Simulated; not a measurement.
# BN, B71N72 defect cell: relaxing cell and atoms, relaxing the atoms and single point

Aim: for BN, B71N72 defect cell, 5 runs in a chain (relaxing cell and atoms, relaxing the atoms and single point).

The COD entry's cell or inner coordinates are ideal or old and differ from later refinements, so a difference from it is no clean test against experiment.

Program: an electronic-structure code. Level of theory: DFT PBE+D3(BJ), scalar-relativistic, plane waves, PAW, and further levels as typed in the inputs. These are calculated values, not measurements.

### 1 The system as given

Symmetry: P6_3/mmc, No. 194, hexagonal system. Conventional cell: a = 2.498 Å, b = 2.498 Å, c = 6.636 Å, α = 90.00°, β = 90.00°, γ = 120.00°. Around B (site symmetry -6m2) lie 3 N at 1.44 Å. Around N (site symmetry -6m2) lie 3 B at 1.44 Å.

As a file:

```xyz
4
Lattice="2.4982 0.0000 0.0000 -1.2491 2.1635 0.0000 0.0000 0.0000 6.6357" Properties=species:S:1:pos:R:3 pbc="T T T"
B     0.0000    1.4424    1.6589
B     1.2491    0.7212    4.9768
N     0.0000    1.4424    4.9768
N     1.2491    0.7212    1.6589
```

The structure rests on an entry of the Crystallography Open Database; cell or positions may have been set otherwise for this series.

### 2 Relaxing cell and atoms: BN, no spin, 2 GPa

The input, input.yaml:

```yaml
crystal:
  lattice:
    - [2.49824, 0.0, 0.0]
    - [-1.24912, 2.1635393048, 0.0]
    - [0.0, 0.0, 6.6357]
  atoms:
    - { symbol: B, position: [0.3333333333, 0.6666666667, 0.25] }
    - { symbol: B, position: [0.6666666667, 0.3333333333, 0.75] }
    - { symbol: "N", position: [0.3333333333, 0.6666666667, 0.75] }
    - { symbol: "N", position: [0.6666666667, 0.3333333333, 0.25] }
scf:
  occupations: { method: fixed }
output:
  forces: true
  stress: true
  eigenvalues: true
kpoints:
  mp_grid: { grid: [12, 12, 4] }
hamiltonian:
  xc: pbe
  dispersion: d3bj
relax:
  f_tol: 0.003
  cell: { stress_tol: 0.02, p_target: 2 }
```

Command:

```console
$ dft run input.yaml --threads 8 --pin off --max-ram 20480MiB --backend cpu --events-out ev --progress --plain --runs-dir out
```

What it wrote:

```text
Warning: RAYON_NUM_THREADS=8 ignored (pool sized by the plan → 8); use --threads N
Engine: dft, aarch64-unknown-linux-gnu
Pseudopotentials: kind: paw
Pseudopotential: B, paw, valence charge 3, recommended cutoff 420 eV (normal), B.paw
Pseudopotential: N, paw, valence charge 5, recommended cutoff 420 eV (normal), N.paw
Functional definition: PBE
  parameter kappa = 0.804
  parameter beta = 0.06672455060314922
  exchange = pbe_x(kappa = kappa, mu = beta*pi^2/3)
  correlation = pbe_c(beta = beta)
Crystal: 4 atoms, lattice volume = 35.866 Å³
Basis set: ecut = 420 eV, 689 PW (Γ), exchange–correlation on 36×36×90 points (8 copies of the dense FFT grid, shifted against one another)
Bands: 12, of which v1, the nominal top of the filled ones, is band 8 counted from 1 (7 counted from 0)
Symmetry: 24 space group operations
Space group: P63/mmc (ITA 194), of the structure as read, at distance tolerance 3.3e-5 Å
k-points: 57 of 576
Non-local potential: B, projectors of the file, l = 0: 2, l = 1: 2, l = 2: 1
Non-local potential: N, projectors of the file, l = 0: 2, l = 1: 2, l = 2: 1
PAW form: soft (Blöchl's): semilocal exchange-correlation on the pseudo side does not see the compensation charge
PAW one-centre angular grid: B, 110 points (default); XC on 64 Gauss nodes
PAW one-centre angular grid: N, 110 points (default); XC on 64 Gauss nodes
Initial density: superposition of atomic densities (neutral atoms: chi_scale 0, normalization atom), corrected by the library's trained network
Initial wavefunctions: pseudopotential atomic-orbital guess
Functional: x = pbe(κ = 0.804, μ = 0.2195149727645171), c = pbe(β = 0.06672455060314922)
SCF iter   1: F=—  HF=-1085.368210 eV  |F-HF|=—  |Δ(HF+E_count)|=         —  Δρ=1.47e-3  dr2=2.09e-4  ethr=1.77e-3  ⟨swp⟩=5.0  Hψ=3575  notcnv=0  defer=104
preconditioner: auto → none  [insulator: Δε(μ)=4.289 eV  Ē_g=15.892 eV  n_scr=4 (ndim 8)  ℏωp=24.8 eV  f_vac=0.022  ε∞_Penn≈3.4]
SCF iter   2: F=—  HF=-1085.369251 eV  |F-HF|=—  |Δ(HF+E_count)|=   1.04e-3  Δρ=7.41e-4  dr2=4.19e-5  ethr=1.31e-6  ⟨swp⟩=2.3  Hψ=1675  notcnv=0  defer=114
SCF iter   3: F=—  HF=-1085.369556 eV  |F-HF|=—  |Δ(HF+E_count)|=   3.05e-4  Δρ=3.30e-4  dr2=8.79e-6  ethr=2.62e-7  ⟨swp⟩=2.0  Hψ=1221  notcnv=0  defer=108
iter 4 did not close the SCF: its close was put off for the readings that it lacked (scf_convergence_deferred on its scf_iter line)
SCF iter   4: F=-1085.369627 eV  HF=-1085.369627 eV  |F-HF|=3.41e-7  |Δ(HF+E_count)|=   7.07e-5  Δρ=2.37e-5  dr2=6.97e-8  ethr=5.49e-8  ⟨swp⟩=2.0  Hψ=1185  notcnv=0  defer=114
iter 5 did not close the SCF: its close was put off for the readings that it lacked (scf_convergence_deferred on its scf_iter line)
SCF iter   5: F=-1085.369627 eV  HF=-1085.369627 eV  |F-HF|=5.64e-9  |Δ(HF+E_count)|=   3.73e-7  Δρ=4.65e-6  dr2=5.04e-9  ethr=4.35e-10  ⟨swp⟩=2.0  Hψ=1136  notcnv=0  defer=114
SCF iter   6: F=-1085.369627 eV  HF=-1085.369627 eV  |F-HF|=2.28e-10  |Δ(HF+E_count)|=   8.02e-9  Δρ=5.99e-7  dr2=6.97e-11  ethr=3.15e-11  ⟨swp⟩=4.8  Hψ=3309  notcnv=0
SCF 1 converged in 6 iterations: F = -1085.369627 eV  dr2 = 6.97e-11
relax step   1: F+E_penalty+E_count = -1085.36962716 eV  Δ(F+E_penalty+E_count) = +0.000e0 eV  max|allowed force component| = 7.401e-16 eV/Å  Δτ_max = 0.0000 Å  P = +2.349 GPa  Ω = 35.866 Å³  (6 SCF iters, dr2 threshold 1.00e-7 eV, accepted)
Crystal: 4 atoms, lattice volume = 34.371 Å³
Basis set: ecut = 420 eV, 663 PW (Γ), exchange–correlation on 36×36×90 points (8 copies of the dense FFT grid, shifted against one another)
Initial density: handed on by an earlier stage of this run
Initial wavefunctions: those handed on with the density
iter 1 solved again at ethr=6.87e-5 eV; its pass at ethr=3.10e-3 eV (dr2=1.10e-2 eV) is discarded
SCF iter   1: F=—  HF=-1085.369944 eV  |F-HF|=—  |Δ(HF+E_count)|=         —  Δρ=5.24e-3  dr2=1.21e-2  ethr=6.87e-5  ⟨swp⟩=1.0  Hψ=4631  notcnv=0  defer=92
preconditioner: auto → none  [insulator: Δε(μ)=4.219 eV  Ē_g=15.991 eV  n_scr=4 (ndim 8)  ℏωp=25.3 eV  f_vac=0.001  ε∞_Penn≈3.5]
SCF iter   2: F=—  HF=-1085.368518 eV  |F-HF|=—  |Δ(HF+E_count)|=   1.43e-3  Δρ=2.75e-3  dr2=1.66e-3  ethr=6.87e-5  ⟨swp⟩=2.0  Hψ=1140  notcnv=0  defer=114
SCF iter   3: F=—  HF=-1085.368737 eV  |F-HF|=—  |Δ(HF+E_count)|=   2.19e-4  Δρ=1.01e-3  dr2=2.93e-4  ethr=1.04e-5  ⟨swp⟩=2.3  Hψ=1171  notcnv=0  defer=114
SCF iter   4: F=—  HF=-1085.368876 eV  |F-HF|=—  |Δ(HF+E_count)|=   1.39e-4  Δρ=2.17e-4  dr2=6.96e-6  ethr=1.83e-6  ⟨swp⟩=2.4  Hψ=1225  notcnv=0  defer=114
SCF iter   5: F=-1085.368886 eV  HF=-1085.368886 eV  |F-HF|=1.74e-8  |Δ(HF+E_count)|=   9.46e-6  Δρ=1.57e-5  dr2=6.36e-8  ethr=2.50e-9  ⟨swp⟩=6.3  Hψ=4873  notcnv=0
SCF 2 converged in 5 iterations: F = -1085.368886 eV  dr2 = 6.36e-8
relax step   2: F+E_penalty+E_count = -1085.36888566 eV  Δ(F+E_penalty+E_count) = +7.415e-4 eV  max|allowed force component| = 4.476e-16 eV/Å  Δτ_max = 0.0000 Å  P = +2.460 GPa  Ω = 34.371 Å³  energy of the carried Pulay correction = +6.321e-3 eV  (5 SCF iters, dr2 threshold 4.00e-7 eV, accepted)
Crystal: 4 atoms, lattice volume = 34.337 Å³
iter 1 solved again at ethr=3.75e-8 eV; its pass at ethr=3.10e-3 eV (dr2=6.01e-6 eV) is discarded
SCF iter   1: F=—  HF=-1085.368738 eV  |F-HF|=—  |Δ(HF+E_count)|=         —  Δρ=2.58e-4  dr2=9.08e-6  ethr=3.75e-8  ⟨swp⟩=3.0  Hψ=4359  notcnv=0  defer=87
preconditioner: auto → none  [insulator: Δε(μ)=4.179 eV  Ē_g=15.956 eV  n_scr=4 (ndim 8)  ℏωp=25.3 eV  f_vac=0.007  ε∞_Penn≈3.5]
SCF iter   2: F=—  HF=-1085.368734 eV  |F-HF|=—  |Δ(HF+E_count)|=   3.78e-6  Δρ=1.17e-4  dr2=2.02e-6  ethr=3.75e-8  ⟨swp⟩=2.1  Hψ=1016  notcnv=0  defer=90
SCF iter   3: F=—  HF=-1085.368736 eV  |F-HF|=—  |Δ(HF+E_count)|=   1.66e-6  Δρ=5.09e-5  dr2=5.61e-7  ethr=1.27e-8  ⟨swp⟩=2.0  Hψ=1095  notcnv=0  defer=92
SCF iter   4: F=-1085.368736 eV  HF=-1085.368736 eV  |F-HF|=4.70e-9  |Δ(HF+E_count)|=   1.08e-8  Δρ=5.01e-6  dr2=5.15e-9  ethr=2.50e-9  ⟨swp⟩=6.7  Hψ=4248  notcnv=0
SCF 3 converged in 4 iterations: F = -1085.368736 eV  dr2 = 5.15e-9
relax step   3: F+E_penalty+E_count = -1085.36873578 eV  Δ(F+E_penalty+E_count) = +1.499e-4 eV  max|allowed force component| = 2.614e-16 eV/Å  Δτ_max = 0.0000 Å  P = +2.106 GPa  Ω = 34.337 Å³  energy of the carried Pulay correction = +6.489e-3 eV  (4 SCF iters, dr2 threshold 4.00e-7 eV, accepted)
Crystal: 4 atoms, lattice volume = 34.362 Å³
iter 1 solved again at ethr=5.51e-8 eV; its pass at ethr=3.10e-3 eV (dr2=8.82e-6 eV) is discarded
SCF iter   1: F=—  HF=-1085.368963 eV  |F-HF|=—  |Δ(HF+E_count)|=         —  Δρ=1.36e-4  dr2=7.95e-6  ethr=5.51e-8  ⟨swp⟩=2.0  Hψ=3965  notcnv=0
preconditioner: auto → none  [insulator: Δε(μ)=4.180 eV  Ē_g=15.952 eV  n_scr=4 (ndim 8)  ℏωp=25.3 eV  f_vac=0.007  ε∞_Penn≈3.5]
SCF iter   2: F=—  HF=-1085.368954 eV  |F-HF|=—  |Δ(HF+E_count)|=   9.02e-6  Δρ=5.86e-5  dr2=8.29e-7  ethr=4.97e-8  ⟨swp⟩=2.0  Hψ=1067  notcnv=0
SCF iter   3: F=—  HF=-1085.368954 eV  |F-HF|=—  |Δ(HF+E_count)|=   1.91e-7  Δρ=1.65e-5  dr2=1.05e-7  ethr=5.18e-9  ⟨swp⟩=2.3  Hψ=1121  notcnv=0
SCF iter   4: F=-1085.368954 eV  HF=-1085.368954 eV  |F-HF|=2.35e-9  |Δ(HF+E_count)|=   1.86e-9  Δρ=4.22e-6  dr2=2.79e-9  ethr=3.47e-10  ⟨swp⟩=5.9  Hψ=3714  notcnv=0
SCF 4 converged in 4 iterations: F = -1085.368954 eV  dr2 = 2.79e-9
relax step   4: F+E_penalty+E_count = -1085.36895396 eV  Δ(F+E_penalty+E_count) = -2.182e-4 eV  max|allowed force component| = 4.071e-16 eV/Å  Δτ_max = 0.0000 Å  P = +1.993 GPa  Ω = 34.362 Å³  energy of the carried Pulay correction = +6.387e-3 eV  (4 SCF iters, dr2 threshold 5.55e-8 eV, accepted)
Initial wavefunctions: pseudopotential atomic-orbital guess (no wavefunctions were taken with the density)
iter 1 solved again at ethr=1.35e-7 eV; its pass at ethr=3.10e-3 eV (dr2=2.16e-5 eV) is discarded
SCF iter   1: F=—  HF=-1085.364861 eV  |F-HF|=—  |Δ(HF+E_count)|=         —  Δρ=2.58e-4  dr2=2.70e-6  ethr=1.35e-7  ⟨swp⟩=3.0  Hψ=5161  notcnv=0  defer=114
preconditioner: auto → none  [insulator: Δε(μ)=4.180 eV  Ē_g=15.953 eV  n_scr=4 (ndim 8)  ℏωp=25.3 eV  f_vac=0.007  ε∞_Penn≈3.5]
SCF iter   2: F=—  HF=-1085.364868 eV  |F-HF|=—  |Δ(HF+E_count)|=   6.62e-6  Δρ=1.28e-4  dr2=6.56e-7  ethr=1.69e-8  ⟨swp⟩=2.0  Hψ=1055  notcnv=0  defer=51
SCF iter   3: F=—  HF=-1085.364872 eV  |F-HF|=—  |Δ(HF+E_count)|=   3.82e-6  Δρ=3.67e-5  dr2=2.10e-7  ethr=4.10e-9  ⟨swp⟩=2.0  Hψ=1136  notcnv=0  defer=24
SCF iter   4: F=—  HF=-1085.364872 eV  |F-HF|=—  |Δ(HF+E_count)|=   1.81e-7  Δρ=4.66e-6  dr2=2.02e-9  ethr=1.31e-9  ⟨swp⟩=2.0  Hψ=1126  notcnv=0  defer=26
SCF iter   5: F=—  HF=-1085.364872 eV  |F-HF|=—  |Δ(HF+E_count)|=   6.38e-9  Δρ=4.01e-7  dr2=2.03e-11  ethr=1.26e-11  ⟨swp⟩=2.1  Hψ=1083  notcnv=0  defer=26
SCF iter   6: F=-1085.364872 eV  HF=-1085.364872 eV  |F-HF|=2.27e-13  |Δ(HF+E_count)|=  3.59e-11  Δρ=2.38e-8  dr2=1.11e-13  ethr=1.00e-12  ⟨swp⟩=7.0  Hψ=3716  notcnv=0
SCF 5 converged in 6 iterations: F = -1085.364872 eV  dr2 = 1.11e-13
relax step   5: F+E_penalty+E_count = -1085.36487172 eV  Δ(F+E_penalty+E_count) = +4.082e-3 eV  max|allowed force component| = 3.793e-16 eV/Å  Δτ_max = 0.0000 Å  P = +1.786 GPa  Ω = 34.362 Å³  stress off target by 3.98e-1 GPa  SCF on the basis re-selected at this cell (its energy is not comparable with the rows above)  (6 SCF iters)
basis re-selected at this cell: Δ(F+E_penalty+E_count) = +4.082e-3 eV, ΔP = -0.207 GPa vs the last step (what re-selecting the basis moved, of the pressure what is left beyond the Pulay correction that the steps carried, after the strain that the cell walked since its last selection, with what the two solves' SCF thresholds leave and, on support functions, any second-order correction that the steps lacked; it is no measure of the basis error at this ecutwfc). This SCF's stress stands 3.98e-1 GPa from its target on what of the cell is left free (relax.cell.stress_tol is 2.00e-2 GPa) and its largest allowed force component is 3.79e-16 eV/Å (relax.f_tol is 3.00e-3 eV/Å): not within both, so this SCF does not close the relaxation
Crystal: 4 atoms, lattice volume = 34.127 Å³
iter 1 solved again at ethr=2.91e-6 eV; its pass at ethr=3.10e-3 eV (dr2=4.65e-4 eV) is discarded
SCF iter   1: F=—  HF=-1085.363264 eV  |F-HF|=—  |Δ(HF+E_count)|=         —  Δρ=9.02e-4  dr2=3.62e-4  ethr=2.91e-6  ⟨swp⟩=2.1  Hψ=4136  notcnv=0  defer=110
preconditioner: auto → none  [insulator: Δε(μ)=4.172 eV  Ē_g=15.974 eV  n_scr=4 (ndim 8)  ℏωp=25.4 eV  f_vac=0.005  ε∞_Penn≈3.5]
SCF iter   2: F=—  HF=-1085.363205 eV  |F-HF|=—  |Δ(HF+E_count)|=   5.97e-5  Δρ=4.62e-4  dr2=4.83e-5  ethr=2.26e-6  ⟨swp⟩=2.0  Hψ=1143  notcnv=0  defer=64
SCF iter   3: F=—  HF=-1085.363208 eV  |F-HF|=—  |Δ(HF+E_count)|=   3.33e-6  Δρ=1.63e-4  dr2=8.16e-6  ethr=3.02e-7  ⟨swp⟩=2.7  Hψ=1226  notcnv=0  defer=75
SCF iter   4: F=-1085.363212 eV  HF=-1085.363212 eV  |F-HF|=2.56e-7  |Δ(HF+E_count)|=   3.73e-6  Δρ=3.79e-5  dr2=2.21e-7  ethr=2.48e-9  ⟨swp⟩=5.7  Hψ=4635  notcnv=0
SCF 6 converged in 4 iterations: F = -1085.363212 eV  dr2 = 2.21e-7
relax step   6: F+E_penalty+E_count = -1085.36321195 eV  Δ(F+E_penalty+E_count) = +1.660e-3 eV  max|allowed force component| = 1.185e-15 eV/Å  Δτ_max = 0.0000 Å  P = +1.985 GPa  Ω = 34.127 Å³  energy of the carried Pulay correction = +9.735e-4 eV  (4 SCF iters, dr2 threshold 3.96e-7 eV, accepted)
iter 1 solved again at ethr=1.17e-7 eV; its pass at ethr=3.10e-3 eV (dr2=1.88e-5 eV) is discarded
SCF iter   1: F=—  HF=-1085.362265 eV  |F-HF|=—  |Δ(HF+E_count)|=         —  Δρ=6.81e-5  dr2=3.90e-7  ethr=1.17e-7  ⟨swp⟩=3.1  Hψ=5250  notcnv=0  defer=113
preconditioner: auto → none  [insulator: Δε(μ)=4.167 eV  Ē_g=15.969 eV  n_scr=4 (ndim 8)  ℏωp=25.4 eV  f_vac=0.007  ε∞_Penn≈3.5]
SCF iter   2: F=—  HF=-1085.362257 eV  |F-HF|=—  |Δ(HF+E_count)|=   7.67e-6  Δρ=3.23e-5  dr2=9.09e-8  ethr=2.44e-9  ⟨swp⟩=2.8  Hψ=1165  notcnv=0  defer=49
SCF iter   3: F=—  HF=-1085.362258 eV  |F-HF|=—  |Δ(HF+E_count)|=   3.12e-7  Δρ=9.16e-6  dr2=1.88e-8  ethr=5.68e-10  ⟨swp⟩=2.0  Hψ=1136  notcnv=0  defer=49
SCF iter   4: F=—  HF=-1085.362258 eV  |F-HF|=—  |Δ(HF+E_count)|=   1.04e-9  Δρ=1.40e-6  dr2=3.02e-10  ethr=1.18e-10  ⟨swp⟩=2.1  Hψ=1075  notcnv=0  defer=49
SCF iter   5: F=—  HF=-1085.362258 eV  |F-HF|=—  |Δ(HF+E_count)|=  7.96e-10  Δρ=2.63e-7  dr2=7.73e-12  ethr=1.89e-12  ⟨swp⟩=2.2  Hψ=1130  notcnv=0  defer=49
SCF iter   6: F=-1085.362258 eV  HF=-1085.362258 eV  |F-HF|=2.27e-13  |Δ(HF+E_count)|=  1.98e-11  Δρ=3.91e-8  dr2=2.88e-13  ethr=1.00e-12  ⟨swp⟩=7.8  Hψ=3847  notcnv=0
SCF 7 converged in 6 iterations: F = -1085.362258 eV  dr2 = 2.88e-13
relax step   7: F+E_penalty+E_count = -1085.36225778 eV  Δ(F+E_penalty+E_count) = +9.542e-4 eV  max|allowed force component| = 1.333e-15 eV/Å  Δτ_max = 0.0000 Å  P = +1.953 GPa  Ω = 34.127 Å³  stress off target by 8.50e-2 GPa  SCF on the basis re-selected at this cell (its energy is not comparable with the rows above)  (6 SCF iters)
basis re-selected at this cell: Δ(F+E_penalty+E_count) = +9.542e-4 eV, ΔP = -0.032 GPa vs the last step (what re-selecting the basis moved, of the pressure what is left beyond the Pulay correction that the steps carried, after the strain that the cell walked since its last selection, with what the two solves' SCF thresholds leave and, on support functions, any second-order correction that the steps lacked; it is no measure of the basis error at this ecutwfc). This SCF's stress stands 8.50e-2 GPa from its target on what of the cell is left free (relax.cell.stress_tol is 2.00e-2 GPa) and its largest allowed force component is 1.33e-15 eV/Å (relax.f_tol is 3.00e-3 eV/Å): not within both, so this SCF does not close the relaxation
Crystal: 4 atoms, lattice volume = 34.081 Å³
iter 1 solved again at ethr=1.18e-7 eV; its pass at ethr=3.10e-3 eV (dr2=1.88e-5 eV) is discarded
SCF iter   1: F=—  HF=-1085.361897 eV  |F-HF|=—  |Δ(HF+E_count)|=         —  Δρ=1.80e-4  dr2=1.45e-5  ethr=1.18e-7  ⟨swp⟩=2.0  Hψ=4015  notcnv=0  defer=4
preconditioner: auto → none  [insulator: Δε(μ)=4.165 eV  Ē_g=15.974 eV  n_scr=4 (ndim 8)  ℏωp=25.4 eV  f_vac=0.006  ε∞_Penn≈3.5]
SCF iter   2: F=—  HF=-1085.361887 eV  |F-HF|=—  |Δ(HF+E_count)|=   9.99e-6  Δρ=9.19e-5  dr2=1.92e-6  ethr=9.08e-8  ⟨swp⟩=2.0  Hψ=1047  notcnv=0
SCF iter   3: F=—  HF=-1085.361887 eV  |F-HF|=—  |Δ(HF+E_count)|=   1.14e-7  Δρ=3.22e-5  dr2=3.22e-7  ethr=1.20e-8  ⟨swp⟩=2.7  Hψ=1225  notcnv=0
SCF iter   4: F=-1085.361887 eV  HF=-1085.361887 eV  |F-HF|=1.02e-8  |Δ(HF+E_count)|=   1.47e-7  Δρ=7.54e-6  dr2=8.78e-9  ethr=1.13e-10  ⟨swp⟩=4.7  Hψ=4197  notcnv=0
SCF 8 converged in 4 iterations: F = -1085.361887 eV  dr2 = 8.78e-9
relax step   8: F+E_penalty+E_count = -1085.36188685 eV  Δ(F+E_penalty+E_count) = +3.709e-4 eV  max|allowed force component| = 5.701e-16 eV/Å  Δτ_max = 0.0000 Å  P = +1.995 GPa  Ω = 34.081 Å³  energy of the carried Pulay correction = +1.932e-4 eV  (4 SCF iters, dr2 threshold 1.81e-8 eV, accepted)
iter 1 solved again at ethr=1.07e-7 eV; its pass at ethr=3.10e-3 eV (dr2=1.71e-5 eV) is discarded
SCF iter   1: F=—  HF=-1085.361706 eV  |F-HF|=—  |Δ(HF+E_count)|=         —  Δρ=1.36e-5  dr2=1.55e-8  ethr=1.07e-7  ⟨swp⟩=3.1  Hψ=5250  notcnv=0  defer=111
preconditioner: auto → none  [insulator: Δε(μ)=4.164 eV  Ē_g=15.973 eV  n_scr=4 (ndim 8)  ℏωp=25.4 eV  f_vac=0.007  ε∞_Penn≈3.5]
SCF iter   2: F=—  HF=-1085.361699 eV  |F-HF|=—  |Δ(HF+E_count)|=   6.18e-6  Δρ=6.36e-6  dr2=3.75e-9  ethr=9.69e-11  ⟨swp⟩=2.5  Hψ=1165  notcnv=0  defer=51
SCF iter   3: F=—  HF=-1085.361699 eV  |F-HF|=—  |Δ(HF+E_count)|=   1.32e-8  Δρ=2.41e-6  dr2=1.23e-9  ethr=2.34e-11  ⟨swp⟩=2.0  Hψ=1133  notcnv=0  defer=51
SCF iter   4: F=—  HF=-1085.361699 eV  |F-HF|=—  |Δ(HF+E_count)|=  1.86e-11  Δρ=2.86e-7  dr2=9.90e-12  ethr=7.66e-12  ⟨swp⟩=2.2  Hψ=1103  notcnv=0  defer=51
SCF iter   5: F=-1085.361699 eV  HF=-1085.361699 eV  |F-HF|=0.00e0  |Δ(HF+E_count)|=  3.66e-11  Δρ=7.01e-8  dr2=6.69e-13  ethr=1.00e-12  ⟨swp⟩=7.7  Hψ=3831  notcnv=0
SCF 9 converged in 5 iterations: F = -1085.361699 eV  dr2 = 6.69e-13
relax step   9: F+E_penalty+E_count = -1085.36169943 eV  Δ(F+E_penalty+E_count) = +1.874e-4 eV  max|allowed force component| = 5.921e-16 eV/Å  Δτ_max = 0.0000 Å  P = +1.992 GPa  Ω = 34.081 Å³  stress off target by 2.00e-2 GPa  SCF on the basis re-selected at this cell (its energy is not comparable with the rows above)  (5 SCF iters)
basis re-selected at this cell: Δ(F+E_penalty+E_count) = +1.874e-4 eV, ΔP = -0.003 GPa vs the last step (what re-selecting the basis moved, of the pressure what is left beyond the Pulay correction that the steps carried, after the strain that the cell walked since its last selection, with what the two solves' SCF thresholds leave and, on support functions, any second-order correction that the steps lacked; it is no measure of the basis error at this ecutwfc). This SCF's stress stands 2.00e-2 GPa from its target on what of the cell is left free (relax.cell.stress_tol is 2.00e-2 GPa) and its largest allowed force component is 5.92e-16 eV/Å (relax.f_tol is 3.00e-3 eV/Å): within both
SCF converged after 5 iterations
Free energy (F): -1085.361699 eV
Harris-Foulkes:  -1085.361699 eV  (|F-HF|=0.00e0)
Internal energy: -1085.361699 eV  (E = F + TS)
E sigma→0 (E₀):  -1085.361699 eV
Fermi energy:    5.407723 eV
--- Per-component energies (eV) ---
  E_band       = -28.278441
  E_kinetic    = 367.518818
  E_local      = -640.571233  (includes V_loc(G=0)·N_el)
  E_nonlocal   = 115.756998
  E_hartree    = 201.958067
  E_xc         = -184.662181
  E_vxc        = -229.145501  (∫ρ·V_xc dr)
  E_paw        = -413.696120  (= ΣΔE_a)
  E_vpaw       = -45.753837  (= ΣTr[D̂ρ^β])
  E_aug_tail   = 0.000195  (compensation charges beyond the density's cutoff)
  E_ewald      = -531.062013
  E_disp       = -0.604230  (pairwise vdW)
  E_smearing   = -0.000000  (= −TS)
  E_closure    = 0.000000  (closes the sum)
  Σ components = -1085.361699   (vs F -1085.361699, Δ=0.00e0)
--- Forces (eV/Å), atoms counted from 1 ---
  atom   1  B     -0.00000000    -0.00000000     0.00000000
  atom   2  B      0.00000000     0.00000000    -0.00000000
  atom   3  N     -0.00000000    -0.00000000     0.00000000
  atom   4  N      0.00000000     0.00000000    -0.00000000
  max |Σ_I F_I| component: 2.41e-16 eV/Å
--- Stress (GPa, compression-positive) ---
        1.998505      -0.000000       0.000000
       -0.000000       1.998505       0.000000
        0.000000       0.000000       1.980027
  P = ⅓ Tr σ = 1.9923 GPa (19.923 kbar)
--- Band table (eV; the first three rows and the last of 57) ---
  k-point 0: bands = ["-12.5283", "-12.0878", "-1.1329", "1.6093", "4.0217", "4.0217", "4.0858", "4.0858", "11.0032", "16.3106", "16.9174", "16.9174"]
  k-point 1: bands = ["-12.4687", "-12.1576", "-0.8028", "1.0997", "4.0311", "4.0311", "4.0762", "4.0762", "11.8194", "15.4881", "16.9440", "16.9440"]
  k-point 2: bands = ["-12.3182", "-12.3182", "0.0660", "0.0660", "4.0535", "4.0535", "4.0535", "4.0535", "13.6647", "13.6647", "17.0102", "17.0102"]
  k-point 56: bands = ["-8.6297", "-8.6297", "-2.5518", "-2.5518", "-1.8035", "-1.8035", "5.3498", "5.3498", "9.9871", "9.9871", "17.3668", "17.3668"]
--- Relaxed structure (6 steps of the walk, 6 accepted, 3 SCFs on fresh bases) ---
  F+E_penalty+E_count = -1085.36169943 eV   max|allowed force component| = 5.921e-16 eV/Å   (the final SCF, on the basis selected at the relaxed cell)
  cell:  # Å, volume = 34.0809 Å³
    - [2.5018871507285376, 1.7612112093609082e-33, -1.9452920703112615e-34]
    - [-1.2509435753642688, 2.1666978299327804, -2.045135777548872e-18]
    - [-2.5834936977265155e-34, -6.272549543762971e-18, 6.287023999470008]
  atoms:
    - { symbol: B, position: [0.3333333333333333, 0.6666666666666666, 0.24999999999999997] }
    - { symbol: B, position: [0.6666666666666666, 0.3333333333333333, 0.7499999999999999] }
    - { symbol: N, position: [0.3333333333333333, 0.6666666666666666, 0.7499999999999999] }
    - { symbol: N, position: [0.6666666666666666, 0.3333333333333333, 0.24999999999999997] }
```

It took 4.3 s on 8 threads of Arm Neoverse N1, shared host; peak memory 0.33 GiB.

Step by step:

| step | energy from step 1 (eV/cell) | largest force component (eV/Å) | pressure (GPa) | volume (Å³) |
| --- | --- | --- | --- | --- |
| 1 | 0.0000 | 0.0000 | 2.35 | 35.87 |
| 2 | 0.0007 | 0.0000 | 2.46 | 34.37 |
| 3 | 0.0009 | 0.0000 | 2.11 | 34.34 |
| 4 | 0.0007 | 0.0000 | 1.99 | 34.36 |
| 5 | 0.0048 | 0.0000 | 1.79 | 34.36 |
| 6 | 0.0064 | 0.0000 | 1.98 | 34.13 |
| 7 | 0.0074 | 0.0000 | 1.95 | 34.13 |
| 8 | 0.0077 | 0.0000 | 2.00 | 34.08 |
| 9 | 0.0079 | 0.0000 | 1.99 | 34.08 |

Step 1 is the start. Steps 5, 7, 9 each repeat the geometry before them on a plane-wave basis chosen anew, so the energy can jump there without any move.

«Before» is this run's own start.

|  | before | after | change |
| --- | --- | --- | --- |
| a (Å) | 2.498 | 2.502 | +0.1 % |
| b (Å) | 2.498 | 2.502 | +0.1 % |
| c (Å) | 6.636 | 6.287 | -5.3 % |
| volume (Å³/atom) | 8.97 | 8.52 | -5.0 % |
| shortest distance (Å) | 1.442 | 1.444 | +0.1 % |
| space group (0.01 Å) | P6_3/mmc | P6_3/mmc | same |

The run keeps the 24 symmetry operations of the start, so it could not have lowered the symmetry.

[end of part 1 of 4]
